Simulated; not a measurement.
# Os: response to strain

Aim: deform Os (equal xy, yz and zx engineering shear strains of -3 %) and compute stress, forces and field gradients with LAPW, PAW and all-electron datasets made for the crystal.

Method: DFT PBEsol, scalar-relativistic.

### Step 1. The starting structure

Symmetry: Fm-3m, No. 225, cubic system. Conventional cell: a = 3.890 Å, b = 3.890 Å, c = 3.890 Å, α = 90.00°, β = 90.00°, γ = 90.00°. Os (site symmetry m-3m) has 12 Os at 2.75 Å as nearest neighbours.

As a file:

```cif
data_structure
_symmetry_space_group_name_H-M 'Fm-3m'
_symmetry_Int_Tables_number 225
_cell_length_a 3.8900
_cell_length_b 3.8900
_cell_length_c 3.8900
_cell_angle_alpha 90.000
_cell_angle_beta 90.000
_cell_angle_gamma 90.000
_cell_volume 58.86
loop_
_atom_site_label
_atom_site_type_symbol
_atom_site_symmetry_multiplicity
_atom_site_Wyckoff_symbol
_atom_site_fract_x
_atom_site_fract_y
_atom_site_fract_z
_atom_site_occupancy
Os1 Os 4 a 0.00000 0.00000 0.00000 1
```

The file gives the conventional cell by its symmetry; the runs use the cell typed in the input.

### Step 2. After the deformation

Space group Fm-3m before, R-3m after.

### Step 3. LAPW, all electrons

input.yaml reads:

```yaml
crystal:
  lattice:
    - [-0.05835, 1.915825, 1.915825]
    - [1.915825, -0.05835, 1.915825]
    - [1.915825, 1.915825, -0.05835]
  atoms:
    - { symbol: Os, position: [0.0, 0.0, 0.0] }
kpoints:
  mp_grid: { grid: [14, 14, 14] }
  band_path:
    path:
      - [0.0, 0.0, 0.0]
      - [0.5, 0.5, 0.5]
      - [0.2579113083, 0.5, 0.7420886917]
      - [-0.2579113083, 0.2579113083, 0.5]
      - [0.0, 0.0, 0.5]
      - [0.0, 0.0, 0.0]
      - [-0.3789556542, 0.0, 0.3789556542]
      - [0.0, 0.3789556542, 0.6210443458]
      - [0.0, 0.5, 0.5]
    npoints: 5
scf:
  occupations: { method: fermi_dirac, width: 0.05 }
hamiltonian:
  xc: pbesol
  pseudopotentials: { kind: all_electron, lapw: { basis_error: 0.0005 } }
output:
  forces: true
  stress: true
  eigenvalues: true
```

Launch:

```console
$ dft run input.yaml --threads 1 --pin off --max-ram 3072MiB --backend cpu --events-out ev --progress --plain --runs-dir out
```

Log:

```text
LAPW: plane waves up to 8.988 Å⁻¹, error target 5.0e-4 eV per atom; small_component_spin mean_spin; Os in spheres of 1.355 Å, 46 of its electrons in bands, Dirac shells []
Engine: dft
Pseudopotentials: kind: all_electron
Pseudopotential: Os, LAPW, valence charge 46, Koelling and Harmon's equation, gaussian nucleus
Functional definition: PBEsol
  exchange = pbesol_x
  correlation = pbesol_c
Crystal: 1 atoms, lattice volume = 14.706 Å³
Basis set: ecut = 307.77563203315765 eV, 169 PW (Γ), exchange–correlation at level 2
Bands: 28, of which v1, the nominal top of the filled ones, is band 23 counted from 1 (22 counted from 0)
Symmetry: 12 space group operations
Space group: R-3m (ITA 166), of the structure as read, at distance tolerance 2.4e-5 Å
k-points: 288 of 2744
Non-local potential: Os, projectors of the file, none
Initial density: superposition of atomic densities (chi_scale 0.1, normalization cell)
Initial wavefunctions: plane waves of lowest kinetic energy (no species holds an atomic orbital)
Functional: x = pbesol(κ = 0.804, μ = 0.12345679012345678), c = pbesol(β = 0.046)
iter 1 solved again at ethr=1.14e-4 eV; its pass at ethr=1.00e-1 eV (dr2=5.26e-2 eV) is discarded
SCF iter   1: F=—  HF=-469292.397910 eV  |F-HF|=—  |Δ(HF+E_count)|=         —  Δρ=2.77e-2  dr2=5.29e-2  ethr=1.14e-4  ⟨swp⟩=3.0  Hψ=49954  notcnv=0
preconditioner: auto → Kerker (q_TF=auto, 3.299 Å⁻¹)  [metal: Δε(μ)=0.014 eV  Ē_g=43.309 eV  σ=0.050 eV  W_gap=0.07  n_scr=14 (ndim 8)  ℏωp=51.2 eV  f_vac=0.000  D(μ)=0.97/eV (n_scr^D=14)]
SCF iter   2: F=—  HF=-469292.228634 eV  |F-HF|=—  |Δ(HF+E_count)|=   1.69e-1  Δρ=1.09e-2  dr2=1.07e-2  ethr=1.14e-4  ⟨swp⟩=2.0  Hψ=24849  notcnv=0
SCF iter   3: F=—  HF=-469292.220997 eV  |F-HF|=—  |Δ(HF+E_count)|=         —  Δρ=7.59e-3  dr2=5.83e-3  ethr=2.33e-5  ⟨swp⟩=2.0  Hψ=23458  notcnv=0
the basis was enlarged: its passes take 156.5 KiB over the memory plan, 1 of 1 planned eigensolver slots
SCF iter   4: F=—  HF=-469292.219933 eV  |F-HF|=—  |Δ(HF+E_count)|=   1.06e-3  Δρ=4.32e-3  dr2=2.23e-3  ethr=1.27e-5  ⟨swp⟩=2.0  Hψ=23308  notcnv=0
iter 5 solved again at ethr=4.46e-7 eV; its pass at ethr=4.85e-6 eV (dr2=2.05e-4 eV) is discarded
SCF iter   5: F=—  HF=-469292.220006 eV  |F-HF|=—  |Δ(HF+E_count)|=   7.32e-5  Δρ=1.21e-3  dr2=2.05e-4  ethr=4.46e-7  ⟨swp⟩=2.0  Hψ=39660  notcnv=0
SCF iter   6: F=—  HF=-469292.220023 eV  |F-HF|=—  |Δ(HF+E_count)|=   1.74e-5  Δρ=2.76e-4  dr2=9.25e-6  ethr=4.46e-7  ⟨swp⟩=2.0  Hψ=23460  notcnv=0
SCF iter   7: F=—  HF=-469292.220022 eV  |F-HF|=—  |Δ(HF+E_count)|=   1.21e-6  Δρ=7.34e-5  dr2=8.06e-7  ethr=2.01e-8  ⟨swp⟩=2.0  Hψ=23460  notcnv=0
SCF iter   8: F=-469292.220022 eV  HF=-469292.220022 eV  |F-HF|=4.33e-8  |Δ(HF+E_count)|=   1.89e-7  Δρ=2.07e-5  dr2=5.47e-8  ethr=1.75e-9  ⟨swp⟩=2.0  Hψ=23460  notcnv=0
SCF 1 converged in 8 iterations: F = -469292.220022 eV  dr2 = 5.47e-8
NSCF: frozen V_eff on 41 k-points
SCF converged after 8 iterations
Free energy (F): -469292.220022 eV
Harris-Foulkes:  -469292.220022 eV  (|F-HF|=4.33e-8)
Internal energy: -469292.211693 eV  (E = F + TS)
E sigma→0 (E₀):  -469292.215857 eV
Entropy (-TS):   -0.008329 eV (-8.329 meV/atom)
Fermi energy:    30.573195 eV
--- Per-component energies (eV) ---
  E_band       = -5190.610881
  E_kinetic    = 529108.805687
  E_xc         = -9123.438763
  E_electrostatic = -989277.578617  (all electrons and nuclei)
  E_smearing   = -0.008329  (= −TS)
  E_closure    = 0.000000  (closes the sum)
  E_atoms      = -469280.465588  (free atoms, spherical and without spin; not in F)
  Σ components = -469292.220022   (vs F -469292.220022, Δ=0.00e0)
  Basis errors (estimates in eV, not in F): energy 1.2e-4 per atom: plane waves 1.0e-4 (5.2e-5 summed), levels above the bands 7.3e-157, relativity 1.3e-8, radial functions 1.9e-5, core shells 7.9e-9; eigenvalues (radial functions only) 2.0e-6; not estimated: angular momenta, meshes, grids; target (lapw.basis_error) 5.0e-4; muffin-tin radii Os 1.355 Å
--- Forces (eV/Å), atoms counted from 1 ---
  atom   1  Os    -0.00000000     0.00000000     0.00000000
  max |Σ_I F_I| component: 1.64e-32 eV/Å
--- Stress (GPa, compression-positive) ---
      -18.776433       7.678749       7.678749
        7.678749     -18.776433       7.678749
        7.678749       7.678749     -18.776433
  P = ⅓ Tr σ = -18.7764 GPa (-187.764 kbar)
--- Band table (eV; the first three rows and the last of 288) ---
  k-point 0: bands = ["-434.8249", "-434.8210", "-434.8210", "-236.6019", "-236.5974", "-236.5974", "-236.5833", "-236.5833", "-55.8090", "-16.3729", "-16.3477", "-16.3477", "-16.3470", "-16.3433", "-16.3417", "-16.3417", "-14.7596", "-14.7596", "-14.6747", "20.1677", "27.5160", "27.5160", "28.3195", "30.6902", "30.6902", "43.9674", "48.9970", "48.9970"]
  k-point 1: bands = ["-434.8249", "-434.8210", "-434.8210", "-236.6019", "-236.5974", "-236.5974", "-236.5833", "-236.5833", "-55.8052", "-16.3724", "-16.3478", "-16.3474", "-16.3468", "-16.3439", "-16.3424", "-16.3417", "-14.8011", "-14.7644", "-14.6861", "20.3899", "27.4325", "27.5929", "28.3858", "30.6243", "30.6324", "44.3635", "48.1925", "49.4014"]
  k-point 2: bands = ["-434.8249", "-434.8210", "-434.8210", "-236.6019", "-236.5974", "-236.5974", "-236.5833", "-236.5833", "-55.7947", "-16.3712", "-16.3481", "-16.3471", "-16.3463", "-16.3450", "-16.3440", "-16.3415", "-14.9251", "-14.7778", "-14.7093", "21.0153", "27.2015", "27.7641", "28.5823", "30.5194", "30.5517", "45.3690", "46.6083", "50.5601"]
  k-point 287: bands = ["-434.8249", "-434.8210", "-434.8210", "-236.6019", "-236.5974", "-236.5974", "-236.5833", "-236.5833", "-55.7114", "-16.3629", "-16.3618", "-16.3618", "-16.3485", "-16.3423", "-16.3379", "-16.3379", "-15.6916", "-14.9204", "-14.9204", "23.3890", "27.5105", "27.5105", "30.8411", "33.0842", "33.0842", "39.6559", "43.3031", "49.1099"]
```

Run time: 48 s. Hardware: 1 thread of Arm Neoverse V2, shared host; peak memory 0.57 GiB.

Read from it: pressure -18.78 GPa; no gap.

### Step 4. Frozen-core PAW

input.yaml reads:

```yaml
crystal:
  lattice:
    - [-0.05835, 1.915825, 1.915825]
    - [1.915825, -0.05835, 1.915825]
    - [1.915825, 1.915825, -0.05835]
  atoms:
    - { symbol: Os, position: [0.0, 0.0, 0.0] }
kpoints:
  mp_grid: { grid: [14, 14, 14] }
scf:
  occupations: { method: fermi_dirac, width: 0.05 }
hamiltonian:
  xc: pbesol
  pseudopotentials: { kind: paw }
output:
  forces: true
  stress: true
  eigenvalues: true
  efg: { contact_densities: true }
  write_density: true
  write_potential: true
  elf: true
  volumetric_format: npy
```

Launch:

```console
$ dft run input.yaml --threads 1 --pin off --max-ram 3072MiB --backend cpu --events-out ev --progress --plain --runs-dir out
```

Log:

```text
Os: output.efg is read without spin–orbit coupling, which moves field gradients at and beside such atoms by some per cent and up to a factor of two; PAW files take it under magnetization.noncollinear and magnetization.spin_orbit
[... 1 set-up line as earlier in the session ...]
Pseudopotentials: kind: paw
Pseudopotential: Os, paw, valence charge 16, recommended cutoff 420 eV (normal)
[... 3 set-up lines as earlier in the session ...]
Crystal: 1 atoms, lattice volume = 14.706 Å³
Basis set: ecut = 420 eV, 289 PW (Γ), exchange–correlation on 40×40×40 points (8 copies of the dense FFT grid, shifted against one another)
Bands: 12, of which v1, the nominal top of the filled ones, is band 8 counted from 1 (7 counted from 0)
[... 2 set-up lines as earlier in the session ...]
k-points: 288 of 2744
Non-local potential: Os, projectors of the file, l = 0: 3, l = 1: 2, l = 2: 2, l = 3: 1
PAW form: soft (Blöchl's): semilocal exchange-correlation on the pseudo side does not see the compensation charge
PAW frozen core: Os, regenerated for the run's functional, and the local potential with it (the file was generated under x = pbe(κ = 0.804, μ = 0.2195149727645171), c = pbe(β = 0.06672455060314922))
PAW one-centre angular grid: Os, 590 points (default); XC on 64 Gauss nodes
Initial density: superposition of atomic densities (neutral atoms: chi_scale 0, normalization atom), corrected by the library's trained network
Initial wavefunctions: pseudopotential atomic-orbital guess
[... 1 set-up line as earlier in the session ...]
SCF iter   1: F=—  HF=-11250.832957 eV  |F-HF|=—  |Δ(HF+E_count)|=         —  Δρ=7.03e-3  dr2=1.94e-3  ethr=1.77e-3  ⟨swp⟩=5.1  Hψ=17587  notcnv=0
preconditioner: auto → none  [metal: Δε(μ)=0.009 eV  Ē_g=11.495 eV  σ=0.050 eV  W_gap=0.04  n_scr=0 (ndim 8)  ℏωp=27.4 eV  f_vac=0.000  D(μ)=1.02/eV (n_scr^D=14)]
SCF iter   2: F=—  HF=-11250.832229 eV  |F-HF|=—  |Δ(HF+E_count)|=   7.27e-4  Δρ=3.24e-3  dr2=2.76e-4  ethr=1.21e-5  ⟨swp⟩=2.4  Hψ=7134  notcnv=0
SCF iter   3: F=—  HF=-11250.832356 eV  |F-HF|=—  |Δ(HF+E_count)|=   1.26e-4  Δρ=6.43e-4  dr2=1.03e-5  ethr=1.72e-6  ⟨swp⟩=1.0  Hψ=3446  notcnv=0
SCF iter   4: F=—  HF=-11250.832362 eV  |F-HF|=—  |Δ(HF+E_count)|=   5.87e-6  Δρ=5.48e-5  dr2=9.67e-8  ethr=6.45e-8  ⟨swp⟩=1.7  Hψ=4277  notcnv=0
iter 5 did not close the SCF: its close was put off for the readings that it lacked (scf_convergence_deferred on its scf_iter line)
SCF iter   5: F=-11250.832362 eV  HF=-11250.832362 eV  |F-HF|=9.84e-10  |Δ(HF+E_count)|=   9.01e-8  Δρ=4.39e-6  dr2=1.64e-9  ethr=6.05e-10  ⟨swp⟩=2.1  Hψ=5493  notcnv=0
SCF iter   6: F=-11250.832362 eV  HF=-11250.832362 eV  |F-HF|=7.28e-12  |Δ(HF+E_count)|=  4.04e-10  Δρ=6.29e-7  dr2=1.02e-11  ethr=1.03e-11  ⟨swp⟩=4.1  Hψ=16384  notcnv=0
SCF 1 converged in 6 iterations: F = -11250.832362 eV  dr2 = 1.02e-11
SCF converged after 6 iterations
Free energy (F): -11250.832362 eV
Harris-Foulkes:  -11250.832362 eV  (|F-HF|=7.28e-12)
Internal energy: -11250.824029 eV  (E = F + TS)
E sigma→0 (E₀):  -11250.828195 eV
Entropy (-TS):   -0.008333 eV (-8.333 meV/atom)
Fermi energy:    24.183562 eV
--- Per-component energies (eV) ---
  E_band       = -89.090208
  E_kinetic    = 560.158292
  E_local      = -835.801997  (includes V_loc(G=0)·N_el)
  E_nonlocal   = 0.963709
  E_hartree    = 339.999719
  E_xc         = -264.444290
  E_vxc        = -282.722310  (∫ρ·V_xc dr)
  E_paw        = -8879.641169  (= ΣΔE_a)
  E_vpaw       = -211.687252  (= ΣTr[D̂ρ^β])
  E_aug_tail   = -0.000090  (compensation charges beyond the density's cutoff)
  E_ewald      = -2172.306135
  E_core_change = 0.247933  (= ΣΔE_core)
  E_smearing   = -0.008333  (= −TS)
  E_closure    = 0.000000  (closes the sum)
  Σ components = -11250.832362   (vs F -11250.832362, Δ=0.00e0)
--- Forces (eV/Å), atoms counted from 1 ---
  atom   1  Os    -0.00000000    -0.00000000     0.00000000
  max |Σ_I F_I| component: 2.05e-33 eV/Å
--- Stress (GPa, compression-positive) ---
      -18.805630       7.682726       7.682726
        7.682726     -18.805630       7.682726
        7.682726       7.682726     -18.805630
  P = ⅓ Tr σ = -18.8056 GPa (-188.056 kbar)
--- PAW observables at the nuclei: V_zz in 10²¹ V/m², potentials from the cell's mean, atoms counted from 1 ---
  atom   1  Os V_zz =    -7.576260   η = 0.0000   by run symmetry: allowed
            electrostatic potential = -15468.082927 V   contact ρ = 10298577.968534 e/Å³
--- Band table (eV; the first three rows and the last of 288) ---
  k-point 0: bands = ["-62.1969", "-21.1493", "-21.1493", "-21.0645", "13.7717", "21.1250", "21.1250", "21.9282", "24.2998", "24.2998", "37.5883", "42.6072"]
  k-point 1: bands = ["-62.1932", "-21.1908", "-21.1541", "-21.0760", "13.9943", "21.0416", "21.2019", "21.9947", "24.2340", "24.2421", "37.9836", "41.8026"]
  k-point 2: bands = ["-62.1827", "-21.3149", "-21.1675", "-21.0992", "14.6207", "20.8112", "21.3732", "22.1914", "24.1295", "24.1616", "38.9875", "40.2183"]
  k-point 287: bands = ["-62.0994", "-22.0825", "-21.3116", "-21.3116", "16.9979", "21.1198", "21.1198", "24.4507", "26.6938", "26.6938", "33.2598", "36.9217"]
```

Run time: 4.7 s. Hardware: 1 thread of Arm Neoverse V2, shared host; peak memory 0.38 GiB.

Read from it: pressure -18.81 GPa; no gap; Vzz Os -7.58 (η = 0.00) (10²¹ V/m²).

The fields are shown in the conventional cell of this run's space group, carried over from its grid by interpolation.

Density in a lattice plane of the grid's cell (edges 2.79 and 6.54 Å, at 0.000 of the third edge), which holds Os.

Ten even steps from '0' (0.18 e/Å³) to '9' (7.75 e/Å³):
```
9841000148
4310000013
0000000000
0000000000
0000000000
0000111000
0000121000
0000010000
0000000000
0000000000
0000000000
0000010000
0000121000
0000111000
0000000000
0000000000
0000000000
4310000013
9841000148
9961000169
```
Columns run along the first of these edges and rows up along the second, over one cell in 10 and 20 even steps from the bottom left corner. Atoms in the plane (fractional): Os at (0.00, 0.00).

ELF in the same plane.

Ten even steps from ' ' (0.18) to '@' (0.67):
```
##@@@@==::==::==@@@@
%%##++::::--::::++##
::::::----------::::
::------::..::------
----::..::::::..::--
----::::==++==::::--
----::::==++==::::--
::::....::--::....::
  ....::::::::::....
    ..--======--..  
  ....::::::::::....
::::....::--::....::
----::::==++==::::--
----::::==++==::::--
----::..::::::..::--
::------::..::------
::::::----------::::
%%##++::::--::::++##
##@@@@==::==::==@@@@
..**@@++::==::++@@**
```
Columns run along the first of these edges and rows up along the second, over one cell in 10 and 20 even steps from the bottom left corner. Atoms in the plane (fractional): Os at (0.00, 0.00).

Both are smooth fields of the valence electrons: close to the nuclei they are not physical.

[end of part 1 of 2]
